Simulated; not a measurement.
# Al4NF: a trial structure relaxed

Aim: relax a trial structure of Al4NF and see where it ends.

Program: an electronic-structure code. Level of theory: DFT PBE, scalar-relativistic, plane waves, PAW. These are calculated values, not measurements.

### Step 1. The structure to begin with

Symmetry: F-43m, No. 216, cubic system. Conventional cell: a = 6.887 Å, b = 6.887 Å, c = 6.887 Å, α = 90.00°, β = 90.00°, γ = 90.00°. Around Al (site symmetry 3m) lie 6 Al at 2.42 to 2.45 Å and 3 F at 2.85 Å and 3 N at 2.86 Å. N (site symmetry -43m) is surrounded by 12 Al at 2.86 Å. F (site symmetry -43m) has 12 Al at 2.85 Å in its first shell of neighbours.

Coordinates:

```
Al N F
1.0
     0.00000    3.44348    3.44348
     3.44348    0.00000    3.44348
     3.44348    3.44348    0.00000
Al N F
4 1 1
Cartesian
  2.5874 4.2996 4.2996
  2.5874 2.5874 2.5874
  4.2996 2.5874 4.2996
  4.2996 4.2996 2.5874
  0.0000 0.0000 0.0000
  5.1652 5.1652 5.1652
```

A structure generator made this guess: species swapped into a database cell of YbCu4Ni (F-43m, No. 216), with N on the Yb sites, Al on the Cu sites and F on the Ni sites. The dimensions are guesses.

### Step 2. A first look at the guess

input.yaml reads:

```yaml
crystal:
  lattice:
    - [0.0, 3.4434769, 3.4434769]
    - [3.4434769, 0.0, 3.4434769]
    - [3.4434769, 3.4434769, 0.0]
  atoms:
    - { symbol: Al, position: [0.87291601, 0.37569466, 0.37569466] }
    - { symbol: Al, position: [0.37569466, 0.37569466, 0.37569466] }
    - { symbol: Al, position: [0.37569466, 0.87291601, 0.37569466] }
    - { symbol: Al, position: [0.37569466, 0.37569466, 0.87291601] }
    - { symbol: "N", position: [0.0, 0.0, 0.0] }
    - { symbol: F, position: [0.75, 0.75, 0.75] }
basis:
  ecutwfc: 420
kpoints:
  mp_grid: { grid: [4, 4, 4] }
hamiltonian:
  xc: pbe
scf:
  occupations: { method: gaussian, width: 0.1 }
  lower_state_search: "off"
output:
  forces: true
  stress: true
  eigenvalues: true
```

Run with:

```bash
> dft run input.yaml --threads 1 --pin off --max-ram 2560MiB --backend cpu --events-out ev --progress --plain --runs-dir out
```

Log, cut to the lines that bear on the results:

```text
[...]
SCF converged after 6 iterations
Free energy (F): -3334.396798 eV
[...]
E sigma→0 (E₀):  -3334.391068 eV
Entropy (-TS):   -0.011461 eV (-1.910 meV/atom)
Fermi energy:    7.168201 eV
[...]
--- Forces (eV/Å), atoms counted from 1 ---
  atom   1  Al    -0.35601928     0.35601928     0.35601928
  atom   2  Al    -0.35601928    -0.35601928    -0.35601928
  atom   3  Al     0.35601928    -0.35601928     0.35601928
  atom   4  Al     0.35601928     0.35601928    -0.35601928
  atom   5  N      0.00000000    -0.00000000     0.00000000
  atom   6  F     -0.00000000     0.00000000    -0.00000000
[...]
--- Stress (GPa, compression-positive) ---
       18.795447      -0.000000      -0.000000
       -0.000000      18.795447       0.000000
       -0.000000       0.000000      18.795447
  P = ⅓ Tr σ = 18.7954 GPa (187.954 kbar)
--- Band table (eV; the first three rows and the last of 8) ---
  k-point 0: bands = ["-15.3563", "-6.1235", "-1.9680", "2.3809", "2.4431", "2.4431", "2.4431", "4.0645", "4.0645", "4.0645", "6.4475", "6.4475", "6.4475", "8.5401", "8.5401", "8.5401", "8.6611", "8.6611"]
[...]
```

Run time: 3.2 s. Hardware: 1 thread of Intel Xeon at 2.50GHz (Skylake/Cascade Lake), shared host; peak memory 0.33 GiB.

Read-out: pressure 18.8 GPa, largest force 0.62 eV/Å, gap on this mesh none (metal). A cheap, loose relaxation comes first.

### Step 3. Spin check on a coarse mesh

Edit input.yaml of step 2 so:

```diff
@@ -10,4 +10,4 @@
     - { symbol: Al, position: [0.37569466, 0.37569466, 0.87291601] }
-    - { symbol: "N", position: [0.0, 0.0, 0.0] }
-    - { symbol: F, position: [0.75, 0.75, 0.75] }
+    - { symbol: "N", position: [0.0, 0.0, 0.0], spin: 1.0 }
+    - { symbol: F, position: [0.75, 0.75, 0.75], spin: 1.0 }
 basis:
@@ -25 +25,4 @@
   eigenvalues: true
+  populations: true
+magnetization:
+  spin_polarized: true
```

Run with:

```bash
> dft run input.yaml --threads 1 --pin off --max-ram 2560MiB --backend cpu --events-out ev --progress --plain --runs-dir out
```

Log, cut to the lines that bear on the results:

```text
[...]
SCF converged after 19 iterations
Magnetization: 0.0000 μB (12.0000 up, 12.0000 down)
Absolute magnetization: 0.0000 μB (∫|ρ↑−ρ↓|, with the PAW one-centre terms)
Spin contamination: 0.0000 ħ² per cell (⟨S²⟩ above its minimum at these occupations)
[...]
--- Löwdin populations: 6 sites ---
  site symbol       q [e]    m [muB]
     0     Al      2.6429    -0.0000
     1     Al      2.6429    -0.0000
     2     Al      2.6429    -0.0000
     3     Al      2.6429    -0.0000
     4      N      5.5569     0.0000
     5      F      7.5041    -0.0000
  spilling = 0.015303 (of n_electrons = 24.000000)
```

It took 13 s on 1 thread of Intel Xeon at 2.50GHz (Skylake/Cascade Lake), shared host; peak memory 0.35 GiB.

By site:

```tsv
atom	Löwdin electrons
Al1	2.64
Al2	2.64
Al3	2.64
Al4	2.64
N5	5.56
F6	7.50
```

The Löwdin counts miss 0.37 of the 24 electrons, which the atomic orbitals do not span, so they are no charges.

The same cell is solved with trial moments on F and N. The largest site moment that stays is 0.00 μB and the cell's total 0.00 μB. The workflow keeps spin only above 0.25 μB on a site, so the next run goes without spin.

(Continued in part 2 of 3.)
